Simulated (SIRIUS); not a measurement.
Runs of SIRIUS 7.10.0 on CrN. Symmetry: R-3m, No. 166, trigonal system. The conventional cell has a = 3.009 Å, b = 3.009 Å, c = 6.840 Å, α = 90.00°, β = 90.00°, γ = 120.00°. Cr (site symmetry -3m) has 6 N at 2.08 Å as nearest neighbours. N (site symmetry -3m) is surrounded by 6 Cr at 2.08 Å. The cell is a database's computed one.

| potentials or basis | cutoff (eV) | radial cutoff for the potentials' integrals | gap on the mesh (eV) | pressure (GPa) | moment (μB) |
| --- | --- | --- | --- | --- | --- |
| GBRV 1.5 PBE (ultrasoft) | 557 | - | none | -2.2 | 2.45 |
| PseudoDojo 0.5 PBE stringent (scalar relativistic) | 1646 | 6.5 bohr | none | -2.4 | 2.46 |
| SSSP 1.3.0 PBE efficiency | 828 | - | none | (a) | 2.45 |
| PseudoDojo 0.5 PBE standard (scalar relativistic) | 1280 | 6.5 bohr | none | 0.3 | 2.56 |
| PseudoDojo 0.4 PBE stringent (scalar relativistic) | 1646 | 6.5 bohr | none | -2.4 | 2.46 |

Alike in all rows: task single point; level PBE; spin collinear, ferromagnetic start; cell as given; k mesh 6 × 6 × 6; smearing fermi-dirac 0.05 eV; the mesh is coarse, so values aren't converged.

**Question.** Fill in the values left out.

**Answer.** (a) -2.7.

Caveats: all runs use coarse meshes; a cell with one magnetic atom can't hold antiferromagnetic order, which such compounds often take.

A gap of «none» marks a metal or a gap under the smearing width.

Timing: 5 timed runs behind this (PBE single point; inputs of 2 atoms) took 37 s to 3.1 min of wall time each (median 2.2 min), on one thread of Arm Neoverse V1. The hosts were shared with other jobs, which can slow a run.
